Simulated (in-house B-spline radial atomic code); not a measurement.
**Fm³⁹⁺: ionisation energy by several methods**

Wanted: one ionisation energy, Fm³⁹⁺ to configuration [Kr] 4d10 4f14, up the ladder of functionals.

Method: scalar-relativistic (X2C), several functionals, spin-polarised; spherical all-electron atom at the radial basis limit. Code: in-house B-spline radial atomic code version 1.

### 1 The atom as given

```
element       : fermium (Z = 100)
charge        : +39
electrons     : 61
configuration : [Kr] 4d10 4f14 5s1
nucleus       : Fermi, rms radius 5.885 fm
```

Outer shells as boxes (Hund's rule):

[Kr] 4d10 4f14 5s1
```
[Kr] core
4d [↑↓][↑↓][↑↓][↑↓][↑↓]
4f [↑↓][↑↓][↑↓][↑↓][↑↓][↑↓][↑↓]
5s [↑ ]
```

Where spins are not typed, each open shell is filled with up spins first.

### 2 M06-L, a meta-GGA

Settings of the run:

```ini
Z = 100
electrons = 61.0
configuration = [Kr] 4d10 4f14 5s1
hamiltonian = x2c
method = m06l
spin_polarised = True
nucleus = fermi
rms_radius = 5.885171946257791
mass_number = 257
atomic_mass = 257.095105419
speed_of_light = 137.035999084
```

The program writes no log. Results of the run, from its result record (rounded, main fields):

```text
status: converged
warnings: ["states collapsed into the nucleus by a negative tau potential were left out of the aufbau"]
scf [iteration, energy, orbital gradient]:
  - [1, -33963.7533227, 0.468]
  - [2, -33963.7950076, 0.00758]
  - [3, -33963.7955447, 0.00311]
  - [4, -33963.7955531, 0.00312]
  - [5, -33963.7954157, 0.0027]
  - [6, -33963.7951235, 0.00972]
  - [7, -33963.7954205, 0.00389]
  - [8, -33963.7954802, 0.00628]
  - [9, -33963.7955214, 0.00312]
  - [10, -33963.7955294, 0.00335]
  - [11, -33963.7954555, 0.00676]
  - [12, -33963.7955244, 0.00357]
  - [13, -33963.7955301, 0.00501]
  - [14, -33963.795434, 0.00992]
  - [15, -33963.7955052, 0.00488]
  - [16, -33963.7955129, 0.00357]
  - [17, -33963.7955192, 0.00287]
  - [18, -33963.7954655, 0.00319]
  - [19, -33963.7954848, 0.00373]
  - [20, -33963.7954855, 0.00582]
  - [21, -33963.7949212, 0.00938]
  - [22, -33963.7952543, 0.00549]
  - [23, -33963.7954928, 0.00581]
  - [24, -33963.7954846, 0.00359]
  - [25, -33963.7955477, 0.00469]
  - [26, -33963.7916393, 0.0174]
  - [27, -33963.7952966, 0.00726]
  - [28, -33963.7953361, 0.0116]
  - [29, -33963.7953665, 0.0105]
  - [30, -33963.7953335, 0.0113]
  - [31, -33963.7954373, 0.00518]
  - [32, -33963.7954273, 0.00797]
  - [33, -33963.7955217, 0.00467]
  - [34, -33963.7955432, 0.00353]
  - [35, -33963.7954946, 0.00701]
  - [36, -33963.7955593, 0.00243]
  - [37, -33963.7955619, 0.00368]
  - [38, -33963.7955643, 0.00308]
  - [39, -33963.7955681, 0.00272]
  - [40, -33963.7955698, 0.00206]
  - [41, -33963.795557, 0.00303]
  - [42, -33963.7955648, 0.00194]
  - [43, -33963.7955714, 0.00318]
  - [44, -33963.7955653, 0.00272]
  - [45, -33963.7955832, 0.00131]
  - "... 11 more rows left out ..."
energy [hartree]: {"total": -33963.795587, "kinetic": 43948.8964551, "nuclear": -86706.3009416, "coulomb": 9308.58904135, "xc": -514.980141863}
orbitals [hartree, bohr; first row names the columns]:
  - ["name", "occ", "eps", "<r>", "<r^2>", "<1/r>", "r_max"]
  - ["1s up", 1.0, -5267.1482, 0.011008, 0.00017847, 170.9, 0.0057991]
  - ["1s down", 1.0, -5267.0987, 0.011008, 0.00017847, 170.9, 0.0057992]
  - ["2s up", 1.0, -1059.0766, 0.049155, 0.0029424, 41.576, 0.041979]
  - ["2s down", 1.0, -1059.062, 0.049155, 0.0029424, 41.576, 0.04198]
  - ["2p up", 3.0, -869.9677, 0.047094, 0.0027422, 27.822, 0.036059]
  - ["2p down", 3.0, -869.95205, 0.047094, 0.0027422, 27.822, 0.036059]
  - ["3s up", 1.0, -310.83572, 0.12896, 0.019214, 14.448, 0.12029]
  - ["3s down", 1.0, -310.82605, 0.12896, 0.019213, 14.447, 0.1203]
  - ["3p up", 3.0, -258.80215, 0.13444, 0.02111, 10.868, 0.12423]
  - ["3p down", 3.0, -258.79108, 0.13444, 0.021109, 10.868, 0.12424]
  - ["3d up", 5.0, -215.67975, 0.12412, 0.017999, 9.643, 0.10258]
  - ["3d down", 5.0, -215.66468, 0.12412, 0.017998, 9.6429, 0.10258]
  - ["4s up", 1.0, -117.01408, 0.27611, 0.086136, 6.0892, 0.26602]
  - ["4s down", 1.0, -116.97172, 0.27607, 0.086095, 6.0884, 0.26607]
  - ["4p up", 3.0, -99.658109, 0.29753, 0.10053, 4.8847, 0.28579]
  - ["4p down", 3.0, -99.615246, 0.29737, 0.10039, 4.8861, 0.28584]
  - ["4d up", 5.0, -83.118687, 0.3066, 0.10779, 4.3348, 0.28863]
  - ["4d down", 5.0, -83.071213, 0.30631, 0.10755, 4.3378, 0.28866]
  - ["4f up", 7.0, -67.281838, 0.29201, 0.097906, 3.9995, 0.24459]
  - ["4f down", 7.0, -67.241946, 0.2917, 0.097665, 4.0025, 0.24456]
  - ["5s up", 1.0, -58.17772, 0.51716, 0.29821, 3.0214, 0.51743]
sum_r [bohr^k]: {"-1": 926.3027, "1": 12.7132, "2": 3.886691}
ionisation_energy [hartree]: 58.8557831
```

Run time: 1.6 s. Hardware: 1 thread, shared host.

The run also solves the next ion with the same method; the record keeps the difference, ionisation_energy. Meta-GGA runs start from a PBE run whose iterations are not counted.

### 3 Hartree-Fock

Settings: those of step 2 with these lines changed.

```diff
@@ -4,3 +4,3 @@
 hamiltonian = x2c
-method = m06l
+method = hf
 spin_polarised = True
```

Results of the run:

```text
status: converged
iterations: 9
energy [hartree]: {"total": -33958.0542426, "kinetic": 43934.4996792, "nuclear": -86692.216651, "coulomb": 9308.88315687, "exact_exchange": -509.220427697}
orbitals [hartree, bohr; first row names the columns]:
  - ["name", "occ", "eps", "<r>"]
  - ["1s up", 1.0, -5300.7408, 0.011]
  - ["1s down", 1.0, -5300.6412, 0.011]
  - ["2s up", 1.0, -1071.013, 0.049138]
  - ["2s down", 1.0, -1070.9389, 0.049141]
  - ["2p up", 3.0, -879.94963, 0.047093]
  - ["2p down", 3.0, -879.92558, 0.047093]
  - ["3s up", 1.0, -316.56441, 0.12894]
  - ["3s down", 1.0, -316.47828, 0.12897]
  - ["3p up", 3.0, -263.69128, 0.13444]
  - ["3p down", 3.0, -263.65771, 0.13444]
  - ["3d up", 5.0, -219.77535, 0.12418]
  - ["3d down", 5.0, -219.75614, 0.12418]
  - ["4s up", 1.0, -119.85697, 0.27625]
  - ["4s down", 1.0, -119.70688, 0.27664]
  - ["4p up", 3.0, -102.06116, 0.29763]
  - ["4p down", 3.0, -101.99475, 0.29741]
  - ["4d up", 5.0, -85.062071, 0.30633]
  - ["4d down", 5.0, -85.014075, 0.30609]
  - ["4f up", 7.0, -68.718113, 0.29184]
  - ["4f down", 7.0, -68.686622, 0.29164]
  - ["5s up", 1.0, -58.739422, 0.52058]
sum_r [bohr^k]: {"-1": 926.1066, "1": 12.7142, "2": 3.888851}
ionisation_energy [hartree]: 58.7211168
```

Wall time 0.26 s (1 thread, shared host).

### 4 RPBE, a GGA

Settings: those of step 3 with these lines changed.

```diff
@@ -4,3 +4,3 @@
 hamiltonian = x2c
-method = hf
+method = rpbe,pbe
 spin_polarised = True
```

Results of the run:

```text
status: converged
iterations: 9
energy [hartree]: {"total": -33967.6327788, "kinetic": 43973.0250928, "nuclear": -86729.6068181, "coulomb": 9307.70489512, "xc": -518.755948653}
orbitals [hartree, bohr; first row names the columns]:
  - ["name", "occ", "eps", "<r>"]
  - ["1s up", 1.0, -5263.5034, 0.011004]
  - ["1s down", 1.0, -5263.4702, 0.011005]
  - ["2s up", 1.0, -1056.6154, 0.049167]
  - ["2s down", 1.0, -1056.5999, 0.049167]
  - ["2p up", 3.0, -868.14716, 0.047087]
  - ["2p down", 3.0, -868.13432, 0.047087]
  - ["3s up", 1.0, -309.40433, 0.12908]
  - ["3s down", 1.0, -309.39102, 0.12908]
  - ["3p up", 3.0, -257.76215, 0.13452]
  - ["3p down", 3.0, -257.74939, 0.13452]
  - ["3d up", 5.0, -215.0238, 0.12407]
  - ["3d down", 5.0, -215.01122, 0.12407]
  - ["4s up", 1.0, -116.235, 0.27616]
  - ["4s down", 1.0, -116.21133, 0.2761]
  - ["4p up", 3.0, -99.047417, 0.2979]
  - ["4p down", 3.0, -99.018501, 0.29777]
  - ["4d up", 5.0, -82.76772, 0.30681]
  - ["4d down", 5.0, -82.733112, 0.30661]
  - ["4f up", 7.0, -67.141839, 0.29193]
  - ["4f down", 7.0, -67.108871, 0.29169]
  - ["5s up", 1.0, -58.284776, 0.51846]
sum_r [bohr^k]: {"-1": 926.6333, "1": 12.719, "2": 3.89317}
ionisation_energy [hartree]: 59.0686905
```

Wall time 0.19 s (1 thread, shared host).

### 5 PBEsol, a GGA

Settings: those of step 4 with these lines changed.

```diff
@@ -4,3 +4,3 @@
 hamiltonian = x2c
-method = rpbe,pbe
+method = pbesol
 spin_polarised = True
```

Results of the run:

```text
status: converged
iterations: 9
energy [hartree]: {"total": -33956.8192168, "kinetic": 43945.0270249, "nuclear": -86700.7792747, "coulomb": 9306.75836521, "xc": -507.825332168}
orbitals [hartree, bohr; first row names the columns]:
  - ["name", "occ", "eps", "<r>"]
  - ["1s up", 1.0, -5261.2596, 0.01101]
  - ["1s down", 1.0, -5261.2236, 0.01101]
  - ["2s up", 1.0, -1056.1787, 0.049186]
  - ["2s down", 1.0, -1056.1626, 0.049186]
  - ["2p up", 3.0, -868.06659, 0.047092]
  - ["2p down", 3.0, -868.0533, 0.047092]
  - ["3s up", 1.0, -309.28012, 0.12913]
  - ["3s down", 1.0, -309.26647, 0.12913]
  - ["3p up", 3.0, -257.73617, 0.13454]
  - ["3p down", 3.0, -257.72312, 0.13454]
  - ["3d up", 5.0, -215.01954, 0.12408]
  - ["3d down", 5.0, -215.00675, 0.12408]
  - ["4s up", 1.0, -116.17846, 0.27622]
  - ["4s down", 1.0, -116.15511, 0.27617]
  - ["4p up", 3.0, -99.017407, 0.29797]
  - ["4p down", 3.0, -98.988729, 0.29784]
  - ["4d up", 5.0, -82.7531, 0.30687]
  - ["4d down", 5.0, -82.718614, 0.30666]
  - ["4f up", 7.0, -67.139988, 0.29195]
  - ["4f down", 7.0, -67.106704, 0.29167]
  - ["5s up", 1.0, -58.3005, 0.51816]
sum_r [bohr^k]: {"-1": 926.261, "1": 12.72028, "2": 3.893944}
ionisation_energy [hartree]: 59.070837
```

Run time: 0.19 s. Hardware: 1 thread, shared host.

### 6 PBE, a GGA

Settings: those of step 5 with these lines changed.

```diff
@@ -4,3 +4,3 @@
 hamiltonian = x2c
-method = pbesol
+method = pbe,pbe
 spin_polarised = True
```

Results of the run:

```text
status: converged
iterations: 9
energy [hartree]: {"total": -33966.0711181, "kinetic": 43967.3050118, "nuclear": -86723.713083, "coulomb": 9307.50626337, "xc": -517.16931029}
orbitals [hartree, bohr; first row names the columns]:
  - ["name", "occ", "eps", "<r>"]
  - ["1s up", 1.0, -5263.2958, 0.011006]
  - ["1s down", 1.0, -5263.2614, 0.011006]
  - ["2s up", 1.0, -1056.5539, 0.049171]
  - ["2s down", 1.0, -1056.5383, 0.049171]
  - ["2p up", 3.0, -868.17857, 0.047086]
  - ["2p down", 3.0, -868.16563, 0.047086]
  - ["3s up", 1.0, -309.38866, 0.12909]
  - ["3s down", 1.0, -309.37525, 0.12909]
  - ["3p up", 3.0, -257.77192, 0.13452]
  - ["3p down", 3.0, -257.75907, 0.13452]
  - ["3d up", 5.0, -215.031, 0.12407]
  - ["3d down", 5.0, -215.01833, 0.12407]
  - ["4s up", 1.0, -116.22627, 0.27616]
  - ["4s down", 1.0, -116.202, 0.27611]
  - ["4p up", 3.0, -99.045097, 0.29791]
  - ["4p down", 3.0, -99.01597, 0.29779]
  - ["4d up", 5.0, -82.766549, 0.30683]
  - ["4d down", 5.0, -82.732184, 0.30664]
  - ["4f up", 7.0, -67.143453, 0.29195]
  - ["4f down", 7.0, -67.11063, 0.29171]
  - ["5s up", 1.0, -58.309483, 0.51846]
sum_r [bohr^k]: {"-1": 926.5506, "1": 12.71964, "2": 3.893715}
ionisation_energy [hartree]: 59.0912149
```

Wall time 0.19 s (1 thread, shared host).

### 7 The ladder

| method | rung | total energy (hartree) | ΔSCF (eV) | −ε highest (eV) | ΔSCF less tabulated (eV) |
| --- | --- | --- | --- | --- | --- |
| RPBE | GGA | -33967.6328 | 1607.34 | 1586.01 (5s up) | +7.34 |
| PBEsol | GGA | -33956.8192 | 1607.40 | 1586.44 (5s up) | +7.40 |
| PBE | GGA | -33966.0711 | 1607.95 | 1586.68 (5s up) | +7.95 |
| M06-L | meta-GGA | -33963.7956 | 1601.55 | 1583.10 (5s up) | +1.55 |
| Hartree-Fock | Hartree-Fock | -33958.0542 | 1597.88 | 1598.38 (5s up) | -2.12 |

Tables give 1600 ± 80 eV (tabulated theoretical; NIST Atomic Spectra Database) for the ionisation energy. M06-L misses by +1.55 eV, the least, and PBE by +7.95 eV (0.50 %), the most. The table's own uncertainty is as large as these misses, so the order means little. Relativistic terms that these runs lack can be as large as the gaps between close methods, so the nearest may be so by luck. Spin-orbit coupling is left out.

Members of this set that are not shown: 1 did not converge.

What each method cost (CPU seconds, one thread, shared host; runs marked * also made radial tables):

| method | CPU time | miss (eV) |
| --- | --- | --- |
| RPBE | 0.19 s | +7.34 |
| PBEsol | 0.19 s | +7.40 |
| PBE | 0.19 s | +7.95 |
| Hartree-Fock | 0.26 s | -2.12 |
| M06-L | 1.6 s | +1.55 |
